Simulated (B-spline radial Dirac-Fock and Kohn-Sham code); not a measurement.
**Pu⁴⁹⁺: core levels and X-ray properties**

What does theory give for Pu⁴⁹⁺? The session works out its X-ray form factor and Compton profile and the binding energy of each subshell.

Method: a free atom or ion on a radial basis; each step names its model; computed with B-spline radial Dirac-Fock and Kohn-Sham code, version 2.

## Step 1: The atom as given

Pu⁴⁹⁺, configuration [Kr] 4d9.

| Quantity | Value |
| --- | --- |
| nuclear charge | 94 |
| electrons | 45 |
| mass number | 244 |
| nuclear rms radius | 5.8948 fm |

Outer shells as boxes (Hund's rule, for the drawing alone; heavy ions are jj-coupled, and the calculation averages over the configuration):

```
[Kr] core
4d [↑↓][↑↓][↑↓][↑↓][↑ ]
```

## Step 2: Form factor and Compton profile

Model: Dirac-Fock average of configuration, finite nucleus; form factor of the spherical density, Waller-Hartree incoherent function, impulse-approximation Compton profiles.

The run's settings:

```ini
task = scatter
Z = 94
charge = 49
configuration = 1s2 2s2 2p6 3s2 3p6 3d10 4s2 4p6 4d9
mass_number = 244
rms_radius = 5.8948  # fm
s = [0.0, 0.06, 0.07, 0.08, 0.1, 0.12, 0.15, 0.18, 0.21, 0.26, 0.31, 0.38, 0.46, 0.55, 0.67, 0.8, 0.97, 1.17, 1.42, 1.71, 2.07, 2.5, 3.02]  # 1/A
pz = [0, 0.1, 0.2, 0.3, 0.4, 0.5, 0.6, 0.8, 1.0, 1.2, 1.4, 1.6, 1.8, 2.0, 2.5, 3.0, 4.0, 5.0, 7.0, 10.0, 15.0, 20.0, 30.0, 40.0, 60.0, 100.0]  # a.u.
photon_energy = [8047.8, 10000, 17479.3, 20000, 30000, 50000, 100000, 200000]  # eV
```

Main fields of the result record, rounded:

```text
status: converged
form_factor [e]: [45.0, 44.941, 44.92, 44.895, 44.837, 44.765, 44.634, 44.475, 44.287, 43.915, 43.47, 42.732, 41.738, 40.454, 38.52, 36.225, 33.075, 29.411, 25.256, 21.351, 17.901, 15.23, 12.945]
incoherent: [5.3451e-11, 0.048581, 0.066083, 0.086252, 0.13454, 0.19334, 0.30095, 0.43136, 0.58394, 0.88544, 1.2424, 1.8267, 2.5986, 3.5733, 4.9949, 6.6196, 8.7658, 11.205, 14.042, 17.046, 20.383, 23.754, 26.925]
compton_total [1/a.u.]: [1.7574, 1.7573, 1.7569, 1.7562, 1.7553, 1.7541, 1.7527, 1.749, 1.7442, 1.7383, 1.7314, 1.7233, 1.7141, 1.7037, 1.6727, 1.6343, 1.5359, 1.4124, 1.1271, 0.75777, 0.44645, 0.28999, 0.12775, 0.062569, 0.020683, 0.0049522]
shells: ["1s1/2", "2s1/2", "2p1/2", "2p3/2", "3s1/2", "3p1/2", "3p3/2", "3d3/2", "3d5/2", "4s1/2", "4p1/2", "4p3/2", "4d3/2", "4d5/2"]
occupation: [2.0, 2.0, 2.0, 4.0, 2.0, 2.0, 4.0, 4.0, 6.0, 2.0, 2.0, 4.0, 3.6, 5.4]
mean_momentum [a.u.]: [116.08, 41.222, 53.381, 42.394, 20.605, 24.454, 21.242, 25.406, 24.446, 12.125, 13.614, 12.43, 14.061, 13.7]
r2 [bohr^2]: 2.221
r_inverse [1/bohr]: 730.78
r1 [bohr]: 8.0959
coherent [b]: [1166.3, 1086.0, 776.76, 690.08, 453.3, 242.47, 85.436, 26.704]
incoherent_cross_section [b]: [1.5948, 2.2893, 5.0557, 5.9195, 8.8466, 12.445, 15.422, 15.417]
radial_jk:
  4d: {"j0": [1.0, 0.99714, 0.99611, 0.99492, 0.99207, 0.9886, 0.98224, 0.97451, 0.96544, 0.94746, 0.92604, 0.89071, 0.84352, 0.78314, 0.69372, 0.59024, 0.45376, 0.30524, 0.15606, 0.046093, -0.005779, 0.0057684, 0.044778], "j2": [0.0, 0.0011438, 0.0015559, 0.0020307, 0.0031672, 0.0045507, 0.0070818, 0.010148, 0.013731, 0.020803, 0.029156, 0.042767, 0.060605, 0.082804, 0.11425, 0.14813, 0.18757, 0.22076, 0.23594, 0.2177, 0.15968, 0.080013, 0.015574], "j4": [0.0, 4.5726e-07, 8.4668e-07, 1.4435e-06, 3.5188e-06, 7.2832e-06, 1.7721e-05, 3.6595e-05, 6.7465e-05, 0.00015698, 0.00031349, 0.00069369, 0.0014485, 0.0028508, 0.0059097, 0.011106, 0.021238, 0.03785, 0.063589, 0.094199, 0.12148, 0.12696, 0.098993], "r2": 0.10797, "r4": 0.017077, "r6": 0.0035571}
```

The scattering functions against s = sin θ / λ:

| s (1/Å) | f (e) | f / N | S(s) |
| --- | --- | --- | --- |
| 0 | 45.00 | 1.000 | 0 |
| 0.0700 | 44.92 | 0.998 | 0.06608 |
| 0.100 | 44.84 | 0.996 | 0.1345 |
| 0.150 | 44.63 | 0.992 | 0.3009 |
| 0.210 | 44.29 | 0.984 | 0.5839 |
| 0.310 | 43.47 | 0.966 | 1.242 |
| 0.460 | 41.74 | 0.928 | 2.599 |
| 0.670 | 38.52 | 0.856 | 4.995 |
| 0.970 | 33.08 | 0.735 | 8.766 |
| 1.42 | 25.26 | 0.561 | 14.04 |
| 2.07 | 17.90 | 0.398 | 20.38 |
| 3.02 | 12.94 | 0.288 | 26.92 |

## Step 3: Hole states by ΔSCF

Model: Dirac-Fock average of configuration, Delta-SCF, finite nucleus, first-order Breit with its frequency dependence, self-energy and vacuum polarisation.

Settings, as recorded:

```ini
task = binding
```

Main fields of the result record, rounded:

```text
status: converged
shells: ["K", "L1", "L2", "L3", "M1", "M2", "M3", "M4", "M5", "N1", "N2", "N3", "N4,5"]
total_energy_parts [Ha]: [-28021.8809, 44.5476146, -4.63152159, -1.12017341, 37.1949262, -9.05518701]
koopmans [eV]: [125059.0, 25665.7, 24824.9, 20559.5, 8334.07, 7956.74, 6939.62, 6355.84, 6153.25, 3676.54, 3502.77, 3183.12, 2876.22]
dirac_coulomb [eV]: [124984.0, 25633.1, 24786.5, 20527.4, 8324.18, 7945.64, 6930.64, 6344.42, "-", 3674.8, 3500.86, 3181.62, 2874.58]
gaunt [eV]: [-574.823, -72.321, -120.574, -76.3348, -15.56, -25.2189, -15.852, -11.3833, "-", -4.89121, -7.67433, -4.78009, -2.73177]
retardation [eV]: [42.2948, 6.94029, 11.9622, 12.083, 1.60793, 2.50513, 2.54342, 1.16477, "-", 0.592634, 0.859698, 0.856502, 0.449023]
breit_frequency [eV]: [13.6534, -1.1166, -0.475065, 6.18022, -0.301519, -0.506084, 1.36038, -0.108091, "-", -0.0976467, -0.183361, 0.430421, -0.0129318]
self_energy [eV]: [-372.729, -61.846, -6.09269, -5.74276, -14.8009, -1.86717, -1.60559, 0.885153, "-", -4.62209, -0.567791, -0.507338, 0.162273]
vacuum_polarisation [eV]: [95.9888, 15.4021, 1.95731, -0.445015, 3.68186, 0.522584, -0.135823, -0.15525, "-", 1.15423, 0.168601, -0.043855, -0.0455417]
binding [eV]: [124189.0, 25520.2, 24673.3, 20463.1, 8298.81, 7921.08, 6916.95, 6334.82, "-", 3666.93, 3493.47, 3177.57, 2872.41]
mean_radius [bohr]: [0.0132266, 0.0546728, 0.0441928, 0.0546513, 0.141292, 0.132599, 0.150544, 0.129815, 0.135079, 0.290603, 0.286424, 0.313872, 0.310196]
```

total_energy_parts: Dirac-Coulomb, Gaunt, retardation, frequency dependence, self-energy, vacuum polarisation. Blank entries are hole states that did not converge, or in which two open shells of one symmetry are about equally filled, where the average of configuration falls too low.

Each level as Koopmans' value plus corrections (eV):

| level | -ε | relaxation | Breit | QED | binding |
| --- | --- | --- | --- | --- | --- |
| 1s | 125059.0 | -74.63 | -518.87 | -276.74 | 124188.8 |
| 2s | 25665.7 | -32.58 | -66.50 | -46.44 | 25520.2 |
| 2p1/2 | 24824.9 | -38.41 | -109.09 | -4.14 | 24673.3 |
| 2p3/2 | 20559.5 | -32.11 | -58.07 | -6.19 | 20463.1 |
| 3s | 8334.1 | -9.89 | -14.25 | -11.12 | 8298.8 |
| 3p1/2 | 7956.7 | -11.10 | -23.22 | -1.34 | 7921.1 |
| 3p3/2 | 6939.6 | -8.99 | -11.95 | -1.74 | 6916.9 |
| 3d3/2 | 6355.8 | -11.42 | -10.33 | 0.73 | 6334.8 |
| 4s | 3676.5 | -1.75 | -4.40 | -3.47 | 3666.9 |
| 4p1/2 | 3502.8 | -1.90 | -7.00 | -0.40 | 3493.5 |
| 4p3/2 | 3183.1 | -1.50 | -3.49 | -0.55 | 3177.6 |
| 4d | 2876.2 | -1.64 | -2.30 | 0.12 | 2872.4 |

## Step 4: What came out

| quantity | value |
| --- | --- |
| rms radius of the electron cloud | 0.222 bohr |
| form factor halves at | 1.6 1/Å |
| Compton profile at zero | 1.757 1/a.u. |
| deepest level listed, K (1s) | 124188.8 eV |
| least bound, N4,5 (4d) | 2872.4 eV |
| ionisation energy, NIST (theoretical) | 2844.00 eV |

What this shows: The form factor starts at the 45 electrons and halves by s = 1.6 1/Å. For K (1s), relaxation takes off 74.6 eV, Breit terms shift it by -518.87 and QED by -276.74 eV. NIST's ionisation energy differs by -28.41 eV from the least binding energy; the calculation averages open shells over their j components and terms. The Hartree-Fock and Dirac-Fock values hold no electron correlation.
